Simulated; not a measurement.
# Nb3Pb: one candidate structure

Where does Nb3Pb go from the start given, structure reported for this formula (Pm-3n, No. 223)?

Program: an electronic-structure code. Level of theory: DFT PBE, scalar-relativistic, plane waves, PAW. These are calculated values, not measurements.

**1. Starting point**

The structure is cubic, space group Pm-3n (No. 223). Conventional cell: a = 5.319 Å, b = 5.319 Å, c = 5.319 Å, α = 90.00°, β = 90.00°, γ = 90.00°. Around Nb (site symmetry -4m2) lie 2 Nb at 2.66 Å and 4 Pb at 2.97 Å. Pb (site symmetry m-3) has 12 Nb at 2.97 Å as nearest neighbours.

Structure file:

```cif
data_structure
_symmetry_space_group_name_H-M 'P 1'
_symmetry_Int_Tables_number 1
_cell_length_a 5.3190
_cell_length_b 5.3190
_cell_length_c 5.3190
_cell_angle_alpha 90.000
_cell_angle_beta 90.000
_cell_angle_gamma 90.000
_cell_volume 150.48
loop_
_atom_site_label
_atom_site_type_symbol
_atom_site_fract_x
_atom_site_fract_y
_atom_site_fract_z
_atom_site_occupancy
Nb1 Nb 0.25000 0.00000 0.50000 1
Nb2 Nb 0.50000 0.75000 0.00000 1
Nb3 Nb 0.75000 0.00000 0.50000 1
Nb4 Nb 0.50000 0.25000 0.00000 1
Nb5 Nb 0.00000 0.50000 0.75000 1
Nb6 Nb 0.00000 0.50000 0.25000 1
Pb1 Pb 0.00000 0.00000 0.00000 1
Pb2 Pb 0.50000 0.50000 0.50000 1
```

**2. Quick check of gap, pressure and forces**

Contents of input.yaml:

```yaml
crystal:
  lattice:
    - [5.319, 0.0, 0.0]
    - [0.0, 5.319, 0.0]
    - [0.0, 0.0, 5.319]
  atoms:
    - { symbol: Nb, position: [0.25, 0.0, 0.5] }
    - { symbol: Nb, position: [0.5, 0.75, 0.0] }
    - { symbol: Nb, position: [0.75, 0.0, 0.5] }
    - { symbol: Nb, position: [0.5, 0.25, 0.0] }
    - { symbol: Nb, position: [0.0, 0.5, 0.75] }
    - { symbol: Nb, position: [0.0, 0.5, 0.25] }
    - { symbol: Pb, position: [0.0, 0.0, 0.0] }
    - { symbol: Pb, position: [0.5, 0.5, 0.5] }
basis:
  ecutwfc: 420
kpoints:
  mp_grid: { grid: [4, 4, 4] }
hamiltonian:
  xc: pbe
scf:
  occupations: { method: gaussian, width: 0.1 }
  lower_state_search: "off"
output:
  forces: true
  stress: true
  eigenvalues: true
```

Run with:

```sh
$ dft run input.yaml --threads 1 --pin off --max-ram 2560MiB --backend cpu --events-out ev --progress --plain --runs-dir out
```

Standard output, shortened:

```text
Warning: RAYON_NUM_THREADS=1 ignored (pool sized by the plan → 1); use --threads N
[...]
Pseudopotentials: kind: paw
Pseudopotential: Nb, paw, valence charge 13, recommended cutoff 420 eV (normal), Nb.paw
Pseudopotential: Pb, paw, valence charge 14, recommended cutoff 420 eV (normal), Pb.paw
Functional definition: PBE
[...]
Crystal: 8 atoms, lattice volume = 150.484 Å³
Basis set: ecut = 420 eV, 2945 PW (Γ), exchange–correlation on 72×72×72 points (8 copies of the dense FFT grid, shifted against one another)
Bands: 64, of which v1, the nominal top of the filled ones, is band 53 counted from 1 (52 counted from 0)
Symmetry: 48 space group operations
Space group: Pm-3n (ITA 223), of the structure as read, at distance tolerance 5.3e-5 Å
[...]
Entropy (-TS):   -0.057075 eV (-7.134 meV/atom)
Fermi energy:    17.596540 eV
[...]
--- Forces (eV/Å), atoms counted from 1 ---
  atom   1  Nb    -0.00000000     0.00000000     0.00000000
  atom   2  Nb    -0.00000000     0.00000000     0.00000000
  atom   3  Nb    -0.00000000    -0.00000000     0.00000000
  atom   4  Nb     0.00000000    -0.00000000     0.00000000
  atom   5  Nb     0.00000000     0.00000000     0.00000000
  atom   6  Nb     0.00000000     0.00000000     0.00000000
  atom   7  Pb    -0.00000000     0.00000000    -0.00000000
  atom   8  Pb     0.00000000    -0.00000000     0.00000000
[...]
--- Stress (GPa, compression-positive) ---
        4.559333       0.000000       0.000000
        0.000000       4.559333       0.000000
        0.000000       0.000000       4.559333
  P = ⅓ Tr σ = 4.5593 GPa (45.593 kbar)
--- Band table (eV; the first three rows and the last of 10) ---
[...]
```

Wall time 5.6 s (1 thread of Arm Neoverse V1, shared host); peak memory 0.41 GiB.

The probe gives pressure 4.6 GPa, largest force 0.00 eV/Å, gap on this mesh none (metal). With stress or forces this large, a rough relaxation on a coarse mesh goes ahead of the careful one.

[end of part 1 of 3]
